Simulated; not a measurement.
# S (alpha): from the first guess to the electronic structure

Aim: bring S (alpha) to zero pressure, then compute its bands, density of states and charges. Whether the element takes this structure at low temperature is a separate question.

Computed with an electronic-structure code (DFT LDA, scalar-relativistic, plane waves, PAW, unless a step's input says otherwise).

## Step 1: The system as given

Symmetry: Fddd, No. 70, orthorhombic system. Conventional cell: a = 10.465 Å, b = 12.866 Å, c = 24.486 Å, α = 90.00°, β = 90.00°, γ = 90.00°. Around S (site symmetry 1) lie 2 S at 2.04 Å. Around S (site symmetry 1) lie 2 S at 2.04 to 2.06 Å. Around S (site symmetry 1) lie 2 S at 2.05 to 2.06 Å. S (site symmetry 1) is surrounded by 2 S at 2.04 to 2.05 Å.

As a file:

```cif
data_structure
_symmetry_space_group_name_H-M 'P 1'
_symmetry_Int_Tables_number 1
_cell_length_a 13.8302
_cell_length_b 13.3142
_cell_length_c 8.2922
_cell_angle_alpha 75.643
_cell_angle_beta 68.847
_cell_angle_gamma 35.510
_cell_volume 824.18
loop_
_atom_site_label
_atom_site_type_symbol
_atom_site_fract_x
_atom_site_fract_y
_atom_site_fract_z
_atom_site_occupancy
S1 S 0.07677 0.27043 0.26787 1
S2 S 0.38493 0.26787 0.27043 1
S3 S 0.26787 0.38493 0.07677 1
S4 S 0.27043 0.07677 0.38493 1
S5 S 0.17323 0.97957 0.98213 1
S6 S 0.86507 0.98213 0.97957 1
S7 S 0.98213 0.86507 0.17323 1
S8 S 0.97957 0.17323 0.86507 1
S9 S 0.31319 0.44493 0.39061 1
S10 S 0.85127 0.39061 0.44493 1
S11 S 0.39061 0.85127 0.31319 1
S12 S 0.44493 0.31319 0.85127 1
S13 S 0.93681 0.80507 0.85939 1
S14 S 0.39873 0.85939 0.80507 1
S15 S 0.85939 0.39873 0.93681 1
S16 S 0.80507 0.93681 0.39873 1
S17 S 0.51542 0.38694 0.29502 1
S18 S 0.80262 0.29502 0.38694 1
S19 S 0.29502 0.80262 0.51542 1
S20 S 0.38694 0.51542 0.80262 1
S21 S 0.73458 0.86306 0.95498 1
S22 S 0.44738 0.95498 0.86306 1
S23 S 0.95498 0.44738 0.73458 1
S24 S 0.86306 0.73458 0.44738 1
S25 S 0.44803 0.56091 0.11719 1
S26 S 0.87387 0.11719 0.56091 1
S27 S 0.11719 0.87387 0.44803 1
S28 S 0.56091 0.44803 0.87387 1
S29 S 0.80197 0.68909 0.13281 1
S30 S 0.37613 0.13281 0.68909 1
S31 S 0.13281 0.37613 0.80197 1
S32 S 0.68909 0.80197 0.37613 1
```

## Step 2: Relaxing cell and atoms

File input.yaml:

```yaml
crystal:
  lattice:
    - [0.0, 6.433, 12.243]
    - [5.2323, 0.0, 12.243]
    - [5.2323, 6.433, 0.0]
  atoms:
    - { symbol: S, position: [0.07677, 0.27043, 0.26787] }
    - { symbol: S, position: [0.38493, 0.26787, 0.27043] }
    - { symbol: S, position: [0.26787, 0.38493, 0.07677] }
    - { symbol: S, position: [0.27043, 0.07677, 0.38493] }
    - { symbol: S, position: [0.17323, 0.97957, 0.98213] }
    - { symbol: S, position: [0.86507, 0.98213, 0.97957] }
    - { symbol: S, position: [0.98213, 0.86507, 0.17323] }
    - { symbol: S, position: [0.97957, 0.17323, 0.86507] }
    - { symbol: S, position: [0.31319, 0.44493, 0.39061] }
    - { symbol: S, position: [0.85127, 0.39061, 0.44493] }
    - { symbol: S, position: [0.39061, 0.85127, 0.31319] }
    - { symbol: S, position: [0.44493, 0.31319, 0.85127] }
    - { symbol: S, position: [0.93681, 0.80507, 0.85939] }
    - { symbol: S, position: [0.39873, 0.85939, 0.80507] }
    - { symbol: S, position: [0.85939, 0.39873, 0.93681] }
    - { symbol: S, position: [0.80507, 0.93681, 0.39873] }
    - { symbol: S, position: [0.51542, 0.38694, 0.29502] }
    - { symbol: S, position: [0.80262, 0.29502, 0.38694] }
    - { symbol: S, position: [0.29502, 0.80262, 0.51542] }
    - { symbol: S, position: [0.38694, 0.51542, 0.80262] }
    - { symbol: S, position: [0.73458, 0.86306, 0.95498] }
    - { symbol: S, position: [0.44738, 0.95498, 0.86306] }
    - { symbol: S, position: [0.95498, 0.44738, 0.73458] }
    - { symbol: S, position: [0.86306, 0.73458, 0.44738] }
    - { symbol: S, position: [0.44803, 0.56091, 0.11719] }
    - { symbol: S, position: [0.87387, 0.11719, 0.56091] }
    - { symbol: S, position: [0.11719, 0.87387, 0.44803] }
    - { symbol: S, position: [0.56091, 0.44803, 0.87387] }
    - { symbol: S, position: [0.80197, 0.68909, 0.13281] }
    - { symbol: S, position: [0.37613, 0.13281, 0.68909] }
    - { symbol: S, position: [0.13281, 0.37613, 0.80197] }
    - { symbol: S, position: [0.68909, 0.80197, 0.37613] }
basis:
  ecutwfc: 420
  ecutrho_ratio: 4
kpoints:
  mp_grid: { grid: [4, 4, 4] }
hamiltonian:
  xc: lda
scf:
  occupations: { method: gaussian, width: 0.05 }
output:
  forces: true
  stress: true
  eigenvalues: true
relax:
  f_tol: 0.01
  max_steps: 60
  cell: { stress_tol: 0.04 }
```

Run with:

```
dft run input.yaml --threads 8 --pin off --max-ram 16384MiB --backend cpu --events-out ev --progress --plain --runs-dir out
```

After this run come: Relaxing cell and atoms once more, on the mesh of the new cell; Bands and density of states at the final cell.

**Question.** What will these runs give? Wanted: space group; conventional cell; volume; pressure; gap; highest ELF outside the cores.

The runs gave:

| quantity | value |
| --- | --- |
| space group | Fddd (No. 70) |
| conventional cell | a = 9.969 Å, b = 12.247 Å, c = 23.528 Å, α = 90.00°, β = 90.00°, γ = 90.00° |
| volume | 22.442 Å³/atom |
| pressure | 0.02 GPa |
| gap | 1.59 eV on the path, indirect |
| highest ELF outside the cores | 0.96, about 0.9 Å from S |

In words: Over the 2 runs shown the cell moved from 25.76 to 22.44 Å³/atom, a change of -12.9 %, where the pressure is zero within 0.02 GPa. The gap on the path is indirect, 1.59 eV, with the valence top at Γ and the conduction bottom at Σ0; the top 0.3 eV of the valence band is led by S 3p (93 % of the projected weight), the lowest 0.3 eV of the conduction band by S 3p (84 % of the projected weight). It is the Kohn-Sham gap of a semilocal functional; such gaps usually fall short of measured ones. Measured lattice constant a of S: 10.3761 Å (100 K; powder; “Lattice thermal expansion and anisotropic displacements in \alpha-sulfur from diffraction experiments and first-principles theory”, 2016, arxiv:1609.07980). This calculation gives 9.969 Å (-3.9 %). 2 values of this kind are on record (10.3524 to 10.3761 Å); this one was drawn at random, those with a stated uncertainty first. 1 more, off the median of the measured values, is set aside. The calculation is for 0 K without zero-point motion. This crystal is held partly by dispersion, which the functional lacks or mimics, and that can dominate the miss. Against the measured lattice constant c of S, 24.427 Å (100 K; powder; “Lattice thermal expansion and anisotropic displacements in \alpha-sulfur from diffraction experiments and first-principles theory”, 2016, arxiv:1609.07980), the calculated 23.528 Å is off by -3.7 %. 2 values of this kind are on record (24.394 to 24.427 Å); this one was drawn at random, those with a stated uncertainty first. 1 more, off the median of the measured values, is set aside.

**Sources of the measured values.**

Powder X-ray diffraction gives the cell of the α phase, which holds sixteen S₈ rings. The sample was microcrystalline S₈ from biorefinery desulfurization. At 10 K the lattice constants are a = 10.3524 ± 0.0004 Å, b = 12.6819 ± 0.0005 Å and c = 24.394 ± 0.001 Å, with a volume of 25.0214 ± 0.0016 Å³ per atom [1]. At 100 K they are 10.3761, 12.7255 and 24.427 Å, and at 298 K 10.4925, 12.9022 and 24.559 Å, with the same uncertainties [1]. Between 10 and 298 K, a, b and c thus grow by about 1.4, 1.7 and 0.7 %. A static calculation also leaves out zero-point motion, which expands this soft molecular lattice, so its cell should be slightly smaller than the one measured at 10 K.

Straight-line fits between 50 and 300 K give slopes of 0.00054 ± 0.00003 Å/K for a, 0.00085 ± 0.00002 Å/K for b and 0.00066 ± 0.00002 Å/K for c; the volume per atom rises by 0.0037 ± 0.0002 Å³/K [1]. These are averages over a range in which the expansion is not linear: a lengthens by 0.0237 Å from 10 to 100 K, but by 0.1164 Å from 100 to 298 K.

Diffraction also gives a mean S–S bond length within the ring of 2.058 ± 0.005 Å at 10 K [1]. The mean counts each of the five inequivalent bonds once, so a calculated value should be averaged in the same way, not over all eight bonds.



X-ray photoelectron spectroscopy of an uncycled sulfur/carbon composite cathode shows the S 2p₃/₂ and 2p₁/₂ levels of S₈ at 164.1 and 165.3 eV [2]. Their spin-orbit splitting, 1.2 eV, does not depend on the energy reference.

X-ray absorption at the sulfur K edge, on an uncycled cathode, gives a white line at 2470.5 eV, assigned to the transition from S 1s to S–S π*, on a scale calibrated with sodium thiosulfate pentahydrate [2]. This is roughly 2 eV below the usual position for elemental sulfur, so the absolute energy is doubtful as a test.

Sources

[1] "Lattice thermal expansion and anisotropic displacements in {\alpha}-sulfur from diffraction experiments and first-principles theory" (2016, arXiv:1609.07980)
[2] "Rapid-charging aluminium-sulfur batteries operated at 85 °C with a quaternary molten salt electrolyte" (2024, doi:10.1038/s41467-024-44691-8)

From “Lattice thermal expansion and anisotropic displacements in \alpha-sulfur from diffraction experiments and first-principles theory”, 2016, arxiv:1609.07980, for a powder of S at 100 K: lattice constant a 10.3761 ± 0.0004 Å; lattice constant c 24.427 ± 0.001 Å.

Of two of the runs behind this (LDA cell relaxation; inputs of 32 atoms), the shorter took 31 s of wall time and the longer 2.8 min, on 8 threads of Intel Xeon Platinum 8488C (Sapphire Rapids). The hosts were shared with other jobs. The program was a development build.
